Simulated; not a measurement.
# Si: random displacements, part 2 of 2

This session takes Si and sets out to compute energies and forces of randomly disturbed cells.

DFT r2SCAN, scalar-relativistic, plane waves, PAW.

### 7 rms move = 0.073 Å

Contents of input.yaml:

```yaml
crystal:
  lattice:
    - [5.4268648682, -0.205253846, 0.1648329113]
    - [0.205253846, -5.6335674369, 0.0626359981]
    - [-0.1648329113, 0.0626359981, -5.1213315947]
  atoms:
    - { symbol: Si, position: [0.4984121883, 1.0053870165, 1.0126640364] }
    - { symbol: Si, position: [0.0075972331, 0.4834883539, 1.0029366163] }
    - { symbol: Si, position: [-0.006058254, 0.9969972802, 0.4925191321] }
    - { symbol: Si, position: [0.5043497159, 0.5066628897, 0.4994181009] }
    - { symbol: Si, position: [0.7472976315, 0.7462040649, 0.7511217701] }
    - { symbol: Si, position: [0.2518044757, 0.2654041666, 0.7453405821] }
    - { symbol: Si, position: [0.2432596208, 0.742744099, 0.2607843415] }
    - { symbol: Si, position: [0.7533373888, 0.2531121293, 0.2352154206] }
basis:
  ecutwfc: 500
kpoints:
  mp_grid: { grid: [6, 6, 6] }
hamiltonian:
  xc: r2scan
scf:
  occupations: { method: gaussian, width: 0.05 }
output:
  forces: true
  stress: true
  eigenvalues: true
```

The run is started by

```console
dft run input.yaml --threads 1 --pin off --max-ram 2560MiB --backend cpu --events-out ev --progress --plain --runs-dir out
```

What it wrote:

```text
[... 31 lines left out ...]
SCF 1 converged in 6 iterations: F = -5111.503284 eV  dr2 = 2.00e-8
SCF converged after 6 iterations
Free energy (F): -5111.503284 eV
Harris-Foulkes:  -5111.503284 eV  (|F-HF|=9.25e-9)
Internal energy: -5111.503009 eV  (E = F + TS)
E sigma→0 (E₀):  -5111.503147 eV
Entropy (-TS):   -0.000275 eV (-0.034 meV/atom)
Fermi energy:    6.635110 eV
--- Per-component energies (eV) ---
  E_band       = 34.180419
  E_kinetic    = 327.884777
  E_local      = -208.687405  (includes V_loc(G=0)·N_el)
  E_nonlocal   = 202.233281
  E_hartree    = 58.944031
  E_xc         = -413.953902
  E_vxc        = -400.563343  (∫ρ·V_xc dr)
  E_paw        = -4156.452187  (= ΣΔE_a)
  E_vpaw       = -20.262064  (= ΣTr[D̂ρ^β])
  E_aug_tail   = 0.000035  (compensation charges beyond the density's cutoff)
  E_vtau       = 15.687587  (kinetic-family band-sum trace: ∫τ·v_τ [+ j·A + Jᵃ·Aᵃ] dr)
  E_ewald      = -920.860174
  E_core_change = -0.611464  (= ΣΔE_core)
  E_smearing   = -0.000275  (= −TS)
  E_closure    = -0.000000  (closes the sum)
  Σ components = -5111.503284   (vs F -5111.503284, Δ=0.00e0)
--- Forces (eV/Å), atoms counted from 1 ---
  atom   1  Si    -0.61758929     1.01053405     0.42973669
  atom   2  Si    -0.78352490    -1.07210766    -0.46427759
  atom   3  Si     0.02413038    -0.07955287    -1.48895865
  atom   4  Si     0.31319105     1.27442211    -0.62155066
  atom   5  Si     0.50535115    -0.98654750    -0.15216507
  atom   6  Si     0.62479549     1.29634103     1.13789083
  atom   7  Si     0.10388129    -1.01431165     1.50822489
  atom   8  Si    -0.17023210    -0.42878049    -0.34889599
  max |Σ_I F_I| component: 4.46e-6 eV/Å
--- Stress (GPa, compression-positive) ---
        4.674889       7.023436      -5.933156
        7.023436      -0.766633       2.591930
       -5.933156       2.591931       8.429154
  P = ⅓ Tr σ = 4.1125 GPa (41.125 kbar)
--- Band table (eV; the first three rows and the last of 112) ---
  k-point 0: bands = ["-6.3254", "-2.3850", "-2.1394", "-1.9278", "-1.7086", "-1.6370", "-1.1409", "2.5758", "3.2721", "3.3707", "3.4131", "3.5247", "4.1548", "6.0546", "6.3456", "6.4028", "6.9504", "7.1759", "7.2442", "7.3774", "7.5126", "8.0712", "8.2229"]
  k-point 1: bands = ["-6.1835", "-2.9749", "-2.2908", "-1.9496", "-1.8248", "-1.6080", "0.0528", "2.6778", "2.9481", "3.0262", "3.1327", "3.4880", "3.6739", "5.4768", "5.8700", "6.2603", "6.5173", "7.6093", "7.8978", "8.0639", "8.1639", "8.5359", "9.0016"]
  k-point 2: bands = ["-5.7621", "-4.1088", "-2.2058", "-1.9079", "-1.6542", "-1.4520", "1.5609", "2.3841", "2.4502", "2.5370", "2.8080", "3.1304", "3.8637", "4.4558", "4.7764", "5.2805", "6.8083", "8.0172", "8.6223", "9.4764", "9.7094", "9.9673", "10.6466"]
  k-point 111: bands = ["-4.3010", "-3.8031", "-3.6755", "-3.3392", "-1.0916", "-1.0736", "-0.8753", "-0.8037", "4.4019", "4.6278", "4.7549", "4.9502", "5.2788", "5.5023", "5.6542", "6.1046", "7.5173", "7.6655", "8.3209", "8.8248", "9.1728", "9.6180", "9.8424"]
```

Run time: 54 s. Hardware: 1 thread of Intel Xeon at 2.70GHz, shared host; peak memory 0.88 GiB.

### 8 Point rms move = 0.254 Å

Contents of input.yaml:

```yaml
crystal:
  lattice:
    - [5.4194966628, -0.250138947, -0.0779503424]
    - [0.250138947, -5.0336712456, -0.2329323689]
    - [0.0779503424, -0.2329323689, -5.4091158475]
  atoms:
    - { symbol: Si, position: [0.4876465545, 1.053882738, 0.9555015311] }
    - { symbol: Si, position: [-0.0018794382, 0.4595015081, 1.0081709907] }
    - { symbol: Si, position: [0.0044938809, 1.0424706859, 0.5332381308] }
    - { symbol: Si, position: [0.5101170481, 0.5029493623, 0.50866425] }
    - { symbol: Si, position: [0.7015141821, 0.7384882284, 0.7448476004] }
    - { symbol: Si, position: [0.2862141841, 0.2266214113, 0.7689334824] }
    - { symbol: Si, position: [0.2446710792, 0.7318356442, 0.2717838564] }
    - { symbol: Si, position: [0.7672225093, 0.2442504219, 0.2088601582] }
basis:
  ecutwfc: 500
kpoints:
  mp_grid: { grid: [6, 6, 6] }
hamiltonian:
  xc: r2scan
scf:
  occupations: { method: gaussian, width: 0.05 }
output:
  forces: true
  stress: true
  eigenvalues: true
```

The run is started by

```console
dft run input.yaml --threads 1 --pin off --max-ram 2560MiB --backend cpu --events-out ev --progress --plain --runs-dir out
```

What it wrote:

```text
Warning: RAYON_NUM_THREADS=1 ignored (pool sized by the plan → 1); use --threads N
[... 9 set-up lines as earlier in the session ...]
Crystal: 8 atoms, lattice volume = 146.906 Å³
Basis set: ecut = 500 eV, 3703 PW (Γ), exchange–correlation on 160×160×160 points (64 copies of the dense FFT grid, shifted against one another)
Bands: 24, of which v1, the nominal top of the filled ones, is band 16 counted from 1 (15 counted from 0)
[... 1 set-up line as earlier in the session ...]
Space group: P1 (ITA 1), of the structure as read, at distance tolerance 5.3e-5 Å
k-points: 112 of 216 (time reversal used)
[... 7 set-up lines as earlier in the session ...]
SCF iter   1: F=—  HF=-5102.703160 eV  |F-HF|=—  |Δ(HF+E_count)|=         —  Δρ=5.33e-3  dr2=5.17e-2  dr2_τ=1.04e-1  ethr=1.77e-3  ⟨swp⟩=8.0  Hψ=17397  notcnv=0  defer=23
preconditioner: auto → Resta (q_TF=auto, 2.116 Å⁻¹)  ε∞=5.2  [insulator: Δε(μ)=0.055 eV  Ē_g=8.428 eV  σ=0.050 eV  W_gap=0.56  n_scr=24 (ndim 8)  ℏωp=17.3 eV  f_vac=0.000  D(μ)=0.68/eV (n_scr^D=0)  ε∞_Penn≈5.2]
SCF iter   2: F=—  HF=-5102.762299 eV  |F-HF|=—  |Δ(HF+E_count)|=   5.91e-2  Δρ=3.33e-3  dr2=1.35e-2  dr2_τ=2.16e-4  ethr=1.62e-4  ⟨swp⟩=2.2  Hψ=5817  notcnv=0  defer=301
preconditioner: auto → Kerker (q_TF=auto, 2.116 Å⁻¹)  [metal: Δε(μ)=0.043 eV  Ē_g=8.415 eV  σ=0.050 eV  W_gap=0.45  n_scr=24 (ndim 8)  ℏωp=17.3 eV  f_vac=0.000  D(μ)=0.74/eV (n_scr^D=0)]
SCF iter   3: F=—  HF=-5102.762421 eV  |F-HF|=—  |Δ(HF+E_count)|=   1.23e-4  Δρ=6.75e-4  dr2=6.83e-4  dr2_τ=2.13e-5  ethr=4.22e-5  ⟨swp⟩=2.0  Hψ=3811  notcnv=0  defer=301
SCF iter   4: F=—  HF=-5102.762504 eV  |F-HF|=—  |Δ(HF+E_count)|=   8.30e-5  Δρ=1.59e-4  dr2=6.49e-5  dr2_τ=2.89e-7  ethr=2.13e-6  ⟨swp⟩=2.0  Hψ=4137  notcnv=0  defer=301
SCF iter   5: F=—  HF=-5102.762514 eV  |F-HF|=—  |Δ(HF+E_count)|=   9.75e-6  Δρ=3.53e-5  dr2=3.65e-6  dr2_τ=2.26e-8  ethr=2.03e-7  ⟨swp⟩=3.0  Hψ=4313  notcnv=0  defer=301
SCF iter   6: F=—  HF=-5102.762515 eV  |F-HF|=—  |Δ(HF+E_count)|=   8.41e-7  Δρ=7.84e-6  dr2=1.89e-7  dr2_τ=1.71e-9  ethr=1.14e-8  ⟨swp⟩=2.9  Hψ=4194  notcnv=0  defer=301
SCF iter   7: F=-5102.762515 eV  HF=-5102.762515 eV  |F-HF|=9.30e-10  |Δ(HF+E_count)|=   3.43e-8  Δρ=2.23e-6  dr2=1.45e-8  dr2_τ=9.23e-11  ethr=3.13e-10  ⟨swp⟩=9.9  Hψ=13276  notcnv=0
SCF 1 converged in 7 iterations: F = -5102.762515 eV  dr2 = 1.45e-8
SCF converged after 7 iterations
Free energy (F): -5102.762515 eV
Harris-Foulkes:  -5102.762515 eV  (|F-HF|=9.30e-10)
Internal energy: -5102.761549 eV  (E = F + TS)
E sigma→0 (E₀):  -5102.762032 eV
Entropy (-TS):   -0.000966 eV (-0.121 meV/atom)
Fermi energy:    7.247464 eV
--- Per-component energies (eV) ---
  E_band       = 47.059910
  E_kinetic    = 341.874754
  E_local      = -225.400424  (includes V_loc(G=0)·N_el)
  E_nonlocal   = 214.400976
  E_hartree    = 64.874428
  E_xc         = -419.668743
  E_vxc        = -408.402216  (∫ρ·V_xc dr)
  E_paw        = -4158.001102  (= ΣΔE_a)
  E_vpaw       = -21.355804  (= ΣTr[D̂ρ^β])
  E_aug_tail   = 0.000037  (compensation charges beyond the density's cutoff)
  E_vtau       = 16.193511  (kinetic-family band-sum trace: ∫τ·v_τ [+ j·A + Jᵃ·Aᵃ] dr)
  E_ewald      = -920.230011
  E_core_change = -0.611464  (= ΣΔE_core)
  E_smearing   = -0.000966  (= −TS)
  E_closure    = 0.000000  (closes the sum)
  Σ components = -5102.762515   (vs F -5102.762515, Δ=0.00e0)
--- Forces (eV/Å), atoms counted from 1 ---
  atom   1  Si    16.49049601    14.14695434   -17.92577593
  atom   2  Si     3.75851639    -5.48161586     2.94020093
  atom   3  Si    -0.58002917     2.59220146     0.79181470
  atom   4  Si     0.80685734     1.95716195     1.40141605
  atom   5  Si     3.47184556    -1.17435274    -0.85758072
  atom   6  Si   -17.61691767   -12.72101190    15.96651172
  atom   7  Si    -1.89202325    -2.18176721     1.94972266
  atom   8  Si    -4.43876459     2.86244566    -4.26631473
  max |Σ_I F_I| component: 1.94e-5 eV/Å
--- Stress (GPa, compression-positive) ---
       28.683395      16.749284     -16.023845
       16.749284      22.113516     -21.592825
      -16.023846     -21.592825      23.951952
  P = ⅓ Tr σ = 24.9163 GPa (249.163 kbar)
--- Band table (eV; the first three rows and the last of 112) ---
  k-point 0: bands = ["-6.5172", "-3.0720", "-2.3221", "-1.4868", "-0.9505", "-0.6280", "-0.3764", "2.9701", "3.0805", "3.2246", "3.6029", "4.6722", "4.8663", "6.3000", "6.5339", "6.6598", "7.3864", "7.6679", "7.9009", "8.2214", "8.2480", "8.9105", "9.1272", "10.2029"]
  k-point 1: bands = ["-6.4068", "-3.5189", "-2.3043", "-1.4944", "-1.0337", "-0.4930", "0.3367", "2.5977", "2.9378", "3.2418", "3.3767", "4.3176", "4.9876", "5.7444", "6.7455", "7.0612", "7.3875", "7.5262", "7.9335", "8.3266", "8.9164", "9.2897", "9.4648", "10.6830"]
  k-point 2: bands = ["-6.1072", "-4.3068", "-2.2413", "-1.3692", "-1.0837", "-0.3486", "1.6152", "2.1824", "2.6659", "2.7607", "3.2667", "4.0194", "4.7804", "5.2721", "5.8886", "6.7811", "7.6154", "8.2091", "8.9275", "9.1940", "9.6994", "10.2145", "10.6744", "11.4650"]
  k-point 111: bands = ["-5.0455", "-3.8170", "-3.4593", "-2.5904", "-1.2548", "-0.6373", "-0.3083", "0.1133", "4.2764", "4.5895", "4.7755", "5.5070", "6.1510", "6.4124", "6.9865", "7.2330", "7.8981", "8.4191", "8.7366", "9.2084", "9.5946", "9.8813", "10.3690", "10.7362"]
```

Wall time 63 s (1 thread of Intel Xeon at 2.70GHz, shared host); peak memory 0.83 GiB.

### 9 All points together

The scan, with free energies counted from the undisturbed cell:

```tsv
rms move (Å)	ΔE (meV/atom)	largest force (eV/Å)	shortest distance (Å)	pressure (GPa)	gap on the mesh (eV)
0.000	0.0	0.00	2.36	0.0	0.77
0.051	28.6	1.42	2.25	2.1	0.45
0.073	128.7	1.83	2.20	4.1	0.00
0.080	58.9	1.72	2.25	-0.4	0.05
0.254	1221.3	28.17	1.64	24.9	0.00
0.379	666.4	6.84	2.03	4.1	0.00
```

Where the gap reads zero, the mesh chosen for the insulator is on the coarse side.

### 10 What came out

This closing draws on all 2 parts.

| quantity | value |
| --- | --- |
| costliest cell | 1221.3 meV/atom at an rms move of 0.254 Å |

**Reading.** The cost runs from 28.6 to 1221.3 meV/atom. Energy over the square of the rms move lies between 4.6 and 24.2 eV/Å² per atom; a harmonic solid under isotropic random moves would keep it roughly constant, while strain and close contacts change it. The gap on the mesh, 0.77 eV at the start, reads zero at rms move = 0.073. Where forces pass 15 eV/Å atoms stand far too close, the PAW spheres overlap strongly and those numbers are rough.
